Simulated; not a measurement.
EuAgSb:

```
Eu Sb Ag
1.0
     4.75500    0.00000    0.00000
    -2.37750    4.11795    0.00000
     0.00000    0.00000    8.28300
Eu Sb Ag
2 2 2
Direct
  0.00000 0.00000 0.50000
  0.00000 0.00000 0.00000
  0.66667 0.33333 0.75000
  0.33333 0.66667 0.25000
  0.66667 0.33333 0.25000
  0.33333 0.66667 0.75000
```

```yaml
Program: an electronic-structure code
Task: single point
Functional: PBEsol
Potentials_or_basis: built-in PAW
Cutoff: "420 eV (not typed: the program's choice for these potentials)"
k_mesh: 7 × 7 × 4
Occupations: fermi-dirac, width 0.05 eV
Spin: collinear spin, ferromagnetic start
Starting_moments: "[7.0, 7.0, 0.0, 0.0, 0.0, 0.0] μB"
```

On this cell: pressure -2.7 GPa; largest force under 0.003 eV/Å; net moment 14.00 μB per cell; site moments Eu +6.85; Sb -0.04; Ag +0.00 μB; band gap on the k mesh none (metal or under the smearing width).

The same run follows on a disturbed copy (atoms moved at random, drawn with an rms of 0.05 Å):

```
Eu Sb Ag
1.0
     4.75500    0.00000    0.00000
    -2.37750    4.11795    0.00000
     0.00000    0.00000    8.28300
Eu Sb Ag
2 2 2
Direct
  0.00851 0.99395 0.49483
  0.00084 0.00264 0.99832
  0.67082 0.35263 0.74777
  0.33845 0.66240 0.24050
  0.66585 0.33078 0.25527
  0.33403 0.65835 0.75109
```

What changes?

The energy (extrapolated to zero smearing) moves by +8.7 meV/atom; pressure -2.5 GPa; largest force 0.736 eV/Å; net moment 13.99 μB per cell; site moments Eu +6.84; Sb -0.04; Ag +0.00 μB; band gap on the k mesh none (metal or under the smearing width).

Forces on the atoms (eV/Å):
```
Eu  -0.099  0.090  0.084
Eu   0.026  0.005 -0.047
Sb   0.392 -0.618 -0.079
Sb  -0.181  0.085  0.058
Ag   0.174 -0.040 -0.022
Ag  -0.312  0.478  0.006
```

Stress tensor (GPa, compression positive):
```
-1.86 -0.46 -0.04
-0.46 -2.92  0.01
-0.04  0.01 -2.74
```

Caveats: spin-orbit coupling is left out, which moves the levels of the heavy elements; without U or exact exchange the f levels are misplaced, which can close gaps and shift moments and volumes; the PAW data sets come from PBE, with cores solved anew for the run's functional, which leaves a small shift of forces and pressure.

Run times: of two timed runs behind this (PBEsol single point; inputs of 6 atoms), the shorter took 36 s of wall time and the longer 7.1 min, on one thread of Intel Xeon at 2.3 GHz. Launch command: `dft run input.yaml --threads 1 --pin off --max-ram 3584MiB --backend cpu --events-out ev --progress --plain --runs-dir out`. The hosts were shared, and the program was a development build.
